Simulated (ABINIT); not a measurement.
The system is Si.

```
CELL_PARAMETERS angstrom
2.62054 0.00000 0.00000
-1.31027 2.26946 0.00000
0.00000 0.00000 2.46635
ATOMIC_POSITIONS crystal
Si 0.00000 0.00000 0.00000
```

This isn't the form of Si at room conditions, which is diamond.

* Program: ABINIT 10.8.3 (patched build)
* Task: relaxation of cell and atoms
* Functional: PBE
* Potentials or basis: JTH PAW PBE v2.0
* Cutoff: 408 eV
* k mesh: 12 × 12 × 11
* Occupations: fermi-dirac, width 0.05 eV
* Spin: no spin polarisation

At the start: pressure 3.1 GPa; volume 14.67 Å³/atom.

Where does the relaxation end?

Over 4 steps the energy falls by 4.9 meV/atom and the volume is 15.05 Å³/atom (+2.6 %); space group P6/mmm (No. 191, to 0.05 Å).

The path:
```csv
step,energy change (eV),largest force (eV/Å),pressure (GPa),volume (Å³)
1,0.0000,0.0000,3.07,14.67
2,-0.0030,0.0000,1.90,14.81
3,-0.0049,0.0000,0.09,15.04
4,-0.0049,0.0000,0.01,15.05
```

Final structure:
```cif
data_structure
_symmetry_space_group_name_H-M 'P 1'
_symmetry_Int_Tables_number 1
_cell_length_a 2.6337
_cell_length_b 2.6337
_cell_length_c 2.5052
_cell_angle_alpha 90.000
_cell_angle_beta 90.000
_cell_angle_gamma 120.000
_cell_volume 15.05
loop_
_atom_site_label
_atom_site_type_symbol
_atom_site_fract_x
_atom_site_fract_y
_atom_site_fract_z
_atom_site_occupancy
Si1 Si 0.00000 0.00000 0.00000 1
```

Time and hardware: the PBE cell relaxation behind this took 13 s on one thread of Arm Neoverse V2. Command: `abinit run.abi > log 2>&1`. The host was shared with other jobs, which can slow a run.
